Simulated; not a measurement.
# ThP (Fm-3m): comparison of functionals at one structure, by script

How far apart do the functionals lie for ThP (Fm-3m) at one structure? The task is a comparison of functionals at one structure, for ThP (Fm-3m).

All numbers are computed with an electronic-structure code through its Python package. The levels of theory stand in the script.

## Step 1: The structure

It takes space group Fm-3m (No. 225, cubic). Conventional cell: a = 5.824 Å, b = 5.824 Å, c = 5.824 Å, α = 90.00°, β = 90.00°, γ = 90.00°. Th (site symmetry m-3m) has 6 P at 2.91 Å as nearest neighbours. P (site symmetry m-3m) has 6 Th at 2.91 Å as nearest neighbours.

No structure file is read: the coordinates are typed or built in the script.

## Step 2: The script

xc_thp.py reads:

```python
"""One structure of ThP under several functionals."""

import dft as az
from ase import Atoms
from tabulate import tabulate


def main() -> None:
    atoms = Atoms(
        ["Th", "P"],
        scaled_positions=[
            (0.5, 0.5, 0.5),
            (0.0, 0.0, 0.0),
        ],
        cell=[
            (0.0, 2.912, 2.912),
            (2.912, 0.0, 2.912),
            (2.912, 2.912, 0.0),
        ],
        pbc=True,
    )
    cell = az.Crystal.from_ase(atoms)

    calculation = (
        cell.calculation()
        .pseudopotentials("paw")
        .kpoints(10, 10, 10)
        .occupations("fermi_dirac", width=0.1)
        .stress()
    )

    rows = []
    for value in ["blyp", "pbesol", "lda"]:
        rep = calculation.functional(value).run(threads=1).report
        rows.append((value, rep["free_energy_ev"] / len(rep["lattice"]["sites"]), rep["n_iterations"], sum(rep["stress_gpa"][i][i] for i in range(3)) / 3, rep["n_kpoints"]))

    print(tabulate(rows, headers=["functional", "F/atom (eV)", "iterations", "P (GPa)", "k-points"], floatfmt=".4f", tablefmt="grid"))


if __name__ == "__main__":
    main()
```

## Step 3: Launch

Run with:

```bash
> python xc_thp.py
```

Standard output:

```text
DeckWarning: basis.ecutwfc = 420 eV, auto-derived from the records' recommended cutoffs: set by Th (normal level)
+--------------+---------------+--------------+-----------+------------+
| functional   |   F/atom (eV) |   iterations |   P (GPa) |   k-points |
+==============+===============+==============+===========+============+
| blyp         |    -7014.1128 |            6 |    7.5857 |         47 |
+--------------+---------------+--------------+-----------+------------+
| pbesol       |    -6899.6563 |            6 |   -1.3221 |         47 |
+--------------+---------------+--------------+-----------+------------+
| lda          |    -6800.7356 |            6 |   -2.9398 |         47 |
+--------------+---------------+--------------+-----------+------------+
```

(Warnings from the package without file and line.)

Run time: 7.2 s. Hardware: 1 thread of Arm Neoverse V1, shared host; peak memory 0.42 GiB.

## Step 4: What each run gave

One row for each of the 3 runs:

| run | functional | energy (eV/atom) | pressure (GPa) | SCF cycles | CPU time (s) |
| --- | --- | --- | --- | --- | --- |
| 1 | blyp | -7014.1128 | 7.59 | 6 | 2.1 |
| 2 | pbesol | -6899.6563 | -1.32 | 6 | 2 |
| 3 | lda | -6800.7356 | -2.94 | 6 | 2 |

Energies are free energies F = E - TS of the smeared occupations. Totals under unlike functionals or potentials can't be compared directly.

## Step 5: Results

| quantity | value |
| --- | --- |
| runs compared | 3 |
| pressure at this cell | -2.9 (lda) to 7.6 GPa (blyp) |

What this shows: From lowest to highest: LDA (-2.9 GPa), PBEsol (-1.3 GPa) and BLYP (7.6 GPa). At a fixed cell a lower pressure usually means a smaller equilibrium volume, so LDA prefers the smallest cell and BLYP the largest. Reading the output:
- Pressure is positive in compression.
- Spin-orbit coupling, which matters for elements this heavy, is left out.
- Total energies of different functionals can't be compared; pressures, moments and gaps at this one structure can.
